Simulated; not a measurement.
# InH3+ (quartet): one geometry, many settings, part 2 of 2

Gaussian basis; the settings change from run to run. Earlier steps stand in the parts before.

## 7. BCCD(T) on UHF/def2-SVP

in.yaml reads:

```yaml
crystal:
  periodic: [false, false, false]
  atoms:
    - {symbol: In, position_ang: [0.000000, 0.017034, -0.038458]}
    - {symbol: H, position_ang: [0.000000, -1.726316, -0.276632]}
    - {symbol: H, position_ang: [0.384545, -0.107040, 2.328746]}
    - {symbol: H, position_ang: [-0.384545, -0.107040, 2.328746]}
basis:
  gaussian: {orbitals: def2-SVP}
total_charge: 1
magnetization: {spin_polarized: true, initial_magnetization: 3}
correlation: {method: bccd_t, electrons: outside_noble_gas}
```

Started as:

```bash
> dft run in.yaml --threads 1 --pin off --events-out ev --progress --plain --max-ram 2393MiB
```

Standard output:

```text
Functional definition: HF
  name "HF"
  cite "Fock, Z. Phys. 61, 126 (1930) doi:10.1007/BF01340294"
  parent pbe
  exchange = exact_x
  correlation = 0
494 factors; integrals over basis functions are off by at most 5.5e-4 eV
mean field evaluation 1: about -5180.9613 eV, gradient 8.4e0 eV
mean field evaluation 2: about -5180.9694 eV, gradient 8.4e0 eV
mean field evaluation 4: about -5182.6736 eV, gradient 1.6e0 eV
mean field evaluation 8: about -5182.7547 eV, gradient 1.6e-3 eV
mean field evaluation 16: about -5182.7433 eV, gradient 2.5e-1 eV
mean field evaluation 32: about -5182.5642 eV, gradient 3.6e0 eV
mean field evaluation 64: about -5179.0582 eV, gradient 3.9e-1 eV
mean field evaluation 96: about -5181.5387 eV, gradient 7.1e-2 eV
mean field -5182.75469650 eV, -190.4627220990 hartree, gradient 6.6e-6 eV, S^2 3.753858; 4 other end points of the search recorded, 0 dependent functions left out
determinant -5182.75469650 eV, -190.4627220990 hartree, with singles and doubles -5183.96251983 eV, -190.5071087876 hartree
determinant -5181.54844296 eV, -190.4183930990 hartree, with singles and doubles -5182.79405382 eV, -190.4641684537 hartree
9 core orbitals not correlated: weight in the atoms' cores, before any rotation towards them, 0.984 or more for the frozen orbitals, at most 0.012 for the correlated occupied ones
reference -5182.75469650 eV, -190.4627220990 hartree; 4, 1 occupied and 28, 31 virtual orbitals, 494 factors
second order -0.89659313 eV of doubles, -0.00000000 eV of singles
cycle   1  -1.19232290 eV  change   -9.7e-2 eV  update   1.5e-2
cycle   2  -1.19630413 eV  change   -4.0e-3 eV  update   5.6e-3
cycle   3  -1.19979135 eV  change   -3.5e-3 eV  update   2.9e-3
cycle   4  -1.20028635 eV  change   -4.9e-4 eV  update   1.4e-3
cycle   5  -1.20007482 eV  change    2.1e-4 eV  update   6.0e-4
cycle   6  -1.20006867 eV  change    6.2e-6 eV  update   2.4e-4
cycle   7  -1.20013604 eV  change   -6.7e-5 eV  update   7.5e-5
cycle   8  -1.20015871 eV  change   -2.3e-5 eV  update   2.2e-5
cycle   9  -1.20016061 eV  change   -1.9e-6 eV  update   6.3e-6
cycle  10  -1.20016066 eV  change   -4.5e-8 eV  update   2.4e-6
perturbative correction -0.00814890 eV, -0.0002994665 hartree
Total energy: -5183.96300605 eV, -190.5071266562 hartree
```

Run time: 4 s. Hardware: 1 thread of Intel Xeon at 2.50GHz, shared host.

From the report: ⟨S²⟩ of the determinant 3.754 (pure quartet: 3.75); correlation -1.2083 eV; largest double amplitude 0.04.

## 8. CCSD on ROHF/def2-mTZVP

Changes to in.yaml since step 7:

```diff
@@ -8,5 +8,7 @@
 basis:
-  gaussian: {orbitals: def2-SVP}
+  gaussian: {orbitals: def2-mTZVP}
 total_charge: 1
-magnetization: {spin_polarized: true, initial_magnetization: 3}
-correlation: {method: bccd_t, electrons: outside_noble_gas}
+magnetization: {spin_polarized: false, initial_magnetization: 3}
+correlation: {method: ccsd, electrons: all}
+scf: {lower_state_search: off}
+output: {forces: true}
```

Launched as before.

Standard output:

```text
Functional definition: HF
  name "HF"
  cite "Fock, Z. Phys. 61, 126 (1930) doi:10.1007/BF01340294"
  parent pbe
  exchange = exact_x
  correlation = 0
these checks for a lower state are left out or cut short: starts, cluster_reference, orbital_swaps, neighbouring_geometries, increment
546 factors; integrals over basis functions are off by at most 1.4e-3 eV
mean field evaluation 1: about -5180.6784 eV, gradient 8.7e0 eV
mean field evaluation 2: about -5180.7280 eV, gradient 8.7e0 eV
mean field evaluation 4: about -5182.6192 eV, gradient 1.5e0 eV
mean field evaluation 8: about -5182.6442 eV, gradient 1.0e-1 eV
mean field -5182.64440553 eV, -190.4586689806 hartree, gradient 7.2e-6 eV, S^2 3.750000; 0 other end points of the search recorded, 0 dependent functions left out
reference -5182.64440553 eV, -190.4586689806 hartree; 13, 10 occupied and 32, 35 virtual orbitals, 546 factors
second order -3.02905643 eV of doubles, -0.04086418 eV of singles
cycle   1  -3.20852895 eV  change   -1.4e-1 eV  update   5.4e-2
cycle   2  -3.37012576 eV  change   -1.6e-1 eV  update   1.9e-2
cycle   3  -3.39859884 eV  change   -2.8e-2 eV  update   8.9e-3
cycle   4  -3.39817832 eV  change    4.2e-4 eV  update   4.2e-3
cycle   5  -3.39967275 eV  change   -1.5e-3 eV  update   1.9e-3
cycle   6  -3.39981824 eV  change   -1.5e-4 eV  update   7.4e-4
cycle   7  -3.39989508 eV  change   -7.7e-5 eV  update   2.6e-4
cycle   8  -3.39992727 eV  change   -3.2e-5 eV  update   7.5e-5
cycle   9  -3.39992077 eV  change    6.5e-6 eV  update   2.7e-5
cycle  10  -3.39992129 eV  change   -5.2e-7 eV  update   9.8e-6
cycle  11  -3.39992175 eV  change   -4.6e-7 eV  update   4.2e-6
cycle  12  -3.39992202 eV  change   -2.7e-7 eV  update   1.4e-6
cycle  13  -3.39992185 eV  change    1.7e-7 eV  update   5.7e-7
cycle  14  -3.39992140 eV  change    4.4e-7 eV  update   1.8e-7
the calculation of the forces begins
mean field evaluation 16: about -5182.6444 eV, gradient 7.2e-6 eV
Total energy: -5186.04432693 eV, -190.5836137876 hartree
Atom 0 at     0.000000     0.017034    -0.038458 Å, force     0.000000     3.598757     0.665739 eV/Å
Atom 1 at     0.000000    -1.726316    -0.276632 Å, force    -0.000000    -3.492625    -0.307553 eV/Å
Atom 2 at     0.384545    -0.107040     2.328746 Å, force     0.260664    -0.053066    -0.179093 eV/Å
Atom 3 at    -0.384545    -0.107040     2.328746 Å, force    -0.260664    -0.053066    -0.179093 eV/Å
Dipole moment:    -0.000000    -0.380353     0.142242 e Å
Checks for a lower state left out: starts, cluster_reference, orbital_swaps, neighbouring_geometries, increment
```

Wall time 17 s (1 thread of Intel Xeon at 2.50GHz, shared host).

From the report: correlation -3.3999 eV; T1 0.011; largest double amplitude 0.04.

## 9. CCSD on ROHF/def2-SVPD

Changes to in.yaml since step 8:

```diff
@@ -8,7 +8,7 @@
 basis:
-  gaussian: {orbitals: def2-mTZVP}
+  gaussian: {orbitals: def2-SVPD}
 total_charge: 1
 magnetization: {spin_polarized: false, initial_magnetization: 3}
-correlation: {method: ccsd, electrons: all}
+hamiltonian: {pseudopotentials: {relativity: none}}
+correlation: {method: ccsd, electrons: outside_noble_gas}
 scf: {lower_state_search: off}
-output: {forces: true}
```

Same command.

Standard output:

```text
Functional definition: HF
  name "HF"
  cite "Fock, Z. Phys. 61, 126 (1930) doi:10.1007/BF01340294"
  parent pbe
  exchange = exact_x
  correlation = 0
these checks for a lower state are left out or cut short: stability, starts, cluster_reference, orbital_swaps, neighbouring_geometries, increment
665 factors; integrals over basis functions are off by at most 2.7e-4 eV
mean field evaluation 1: about -5180.9075 eV, gradient 8.8e0 eV
mean field evaluation 2: about -5180.9146 eV, gradient 8.8e0 eV
mean field evaluation 4: about -5182.7253 eV, gradient 1.3e0 eV
mean field evaluation 8: about -5182.7437 eV, gradient 1.1e-1 eV
mean field -5182.74386253 eV, -190.4623239579 hartree, gradient 2.5e-6 eV, S^2 3.750000; 0 other end points of the search recorded, 0 dependent functions left out
9 core orbitals not correlated: weight in the atoms' cores, before any rotation towards them, 0.985 or more for the frozen orbitals, at most 0.012 for the correlated occupied ones
reference -5182.74386253 eV, -190.4623239579 hartree; 4, 1 occupied and 43, 46 virtual orbitals, 665 factors
second order -0.93945435 eV of doubles, -0.00327778 eV of singles
cycle   1  -1.16045959 eV  change   -2.2e-1 eV  update   3.8e-2
cycle   2  -1.26249226 eV  change   -1.0e-1 eV  update   1.6e-2
cycle   3  -1.26482720 eV  change   -2.3e-3 eV  update   5.6e-3
cycle   4  -1.26538745 eV  change   -5.6e-4 eV  update   2.6e-3
cycle   5  -1.26602017 eV  change   -6.3e-4 eV  update   1.3e-3
cycle   6  -1.26615675 eV  change   -1.4e-4 eV  update   4.0e-4
cycle   7  -1.26625817 eV  change   -1.0e-4 eV  update   1.2e-4
cycle   8  -1.26627100 eV  change   -1.3e-5 eV  update   4.4e-5
cycle   9  -1.26626172 eV  change    9.3e-6 eV  update   1.6e-5
cycle  10  -1.26626652 eV  change   -4.8e-6 eV  update   5.0e-6
Total energy: -5184.01012905 eV, -190.5088583943 hartree
Checks for a lower state left out: stability, starts, cluster_reference, orbital_swaps, neighbouring_geometries, increment
```

Run time: 2.4 s. Hardware: 1 thread of Intel Xeon at 2.50GHz, shared host.

From the report: correlation -1.2663 eV; T1 0.014; largest double amplitude 0.03.

## 10. CCSD(T) on UHF/def2-SVP

in.yaml reads:

```yaml
crystal:
  periodic: [false, false, false]
  atoms:
    - {symbol: In, position_ang: [0.000000, 0.017034, -0.038458]}
    - {symbol: H, position_ang: [0.000000, -1.726316, -0.276632]}
    - {symbol: H, position_ang: [0.384545, -0.107040, 2.328746]}
    - {symbol: H, position_ang: [-0.384545, -0.107040, 2.328746]}
basis:
  gaussian: {orbitals: def2-SVP}
total_charge: 1
magnetization: {spin_polarized: true, initial_magnetization: 3}
correlation: {method: ccsd_t, electrons: valence, diis_vectors: 1}
```

Same command.

Standard output:

```text
Functional definition: HF
  name "HF"
  cite "Fock, Z. Phys. 61, 126 (1930) doi:10.1007/BF01340294"
  parent pbe
  exchange = exact_x
  correlation = 0
494 factors; integrals over basis functions are off by at most 5.5e-4 eV
mean field evaluation 1: about -5180.9613 eV, gradient 8.4e0 eV
mean field evaluation 2: about -5180.9694 eV, gradient 8.4e0 eV
mean field evaluation 4: about -5182.6736 eV, gradient 1.6e0 eV
mean field evaluation 8: about -5182.7547 eV, gradient 1.6e-3 eV
mean field evaluation 16: about -5182.7433 eV, gradient 2.5e-1 eV
mean field evaluation 32: about -5182.5642 eV, gradient 3.6e0 eV
mean field evaluation 64: about -5179.0582 eV, gradient 3.9e-1 eV
mean field evaluation 96: about -5181.5387 eV, gradient 7.1e-2 eV
mean field -5182.75469650 eV, -190.4627220990 hartree, gradient 6.6e-6 eV, S^2 3.753858; 4 other end points of the search recorded, 0 dependent functions left out
determinant -5182.75469650 eV, -190.4627220990 hartree, with singles and doubles -5184.62839052 eV, -190.5315790844 hartree
determinant -5181.54844296 eV, -190.4183930990 hartree, with singles and doubles -5183.46392259 eV, -190.4887856773 hartree
4 core orbitals not correlated: weight in the atoms' cores, before any rotation towards them, 1.000 or more for the frozen orbitals, at most 0.000 for the correlated occupied ones
reference -5182.75469650 eV, -190.4627220990 hartree; 9, 6 occupied and 28, 31 virtual orbitals, 494 factors
second order -1.49942311 eV of doubles, -0.00000000 eV of singles
cycle   1  -1.86255612 eV  change   -1.4e-1 eV  update   1.4e-2
cycle   2  -1.86911019 eV  change   -6.6e-3 eV  update   5.2e-3
cycle   3  -1.87283094 eV  change   -3.7e-3 eV  update   2.4e-3
cycle   4  -1.87401468 eV  change   -1.2e-3 eV  update   1.2e-3
cycle   5  -1.87421657 eV  change   -2.0e-4 eV  update   6.1e-4
cycle   6  -1.87417384 eV  change    4.3e-5 eV  update   2.6e-4
cycle   7  -1.87412522 eV  change    4.9e-5 eV  update   1.1e-4
cycle   8  -1.87410255 eV  change    2.3e-5 eV  update   5.4e-5
cycle   9  -1.87409237 eV  change    1.0e-5 eV  update   3.1e-5
cycle  10  -1.87408235 eV  change    1.0e-5 eV  update   2.1e-5
cycle  11  -1.87407608 eV  change    6.3e-6 eV  update   1.3e-5
perturbative correction -0.03692885 eV, -0.0013571101 hartree
Total energy: -5184.66570143 eV, -190.5329502348 hartree
```

Wall time 4.2 s (1 thread of Intel Xeon at 2.50GHz, shared host).

From the report: ⟨S²⟩ of the determinant 3.754 (pure quartet: 3.75); correlation -1.9110 eV; T1 0.009; largest double amplitude 0.04.

## 11. The runs in one table

```csv
level,correlated,functions,energy (eV),time
"CASSCF(5,5)/def2-SVP (lowest root of an average)",,41,-5182.3965,4.7 s
CCSD on ROHF/def2-SVP,outside noble gas,41,-5183.9043,4 s
"CASSCF(3,6)/def2-SVP",,41,-5182.7684,4.4 s
CISDT/def2-SVP,outside noble gas,41,-5183.9094,6.5 s
CISD/def2-TZVP,outside noble gas,68,-5184.2885,9 s
BCCD(T) on UHF/def2-SVP,outside noble gas,41,-5183.9630,4 s
CCSD on ROHF/def2-mTZVP,all,45,-5186.0443,17 s
CCSD on ROHF/def2-SVPD,outside noble gas,56,-5184.0101,2.4 s
CCSD(T) on UHF/def2-SVP,valence,41,-5184.6657,4.2 s
```

## 12. What came out

What follows sums up all 2 parts.

| quantity | value |
| --- | --- |
| runs | 9 |
| quickest | CCSD on ROHF/def2-SVPD, 2.4 s |
| slowest | CCSD on ROHF/def2-mTZVP, 17 s |

Total energies in different bases, with other cores or another treatment of relativity can't be set against each other. CCSD on ROHF/def2-mTZVP took 7 times as long as CCSD on ROHF/def2-SVPD; the jobs differ in more than the method.
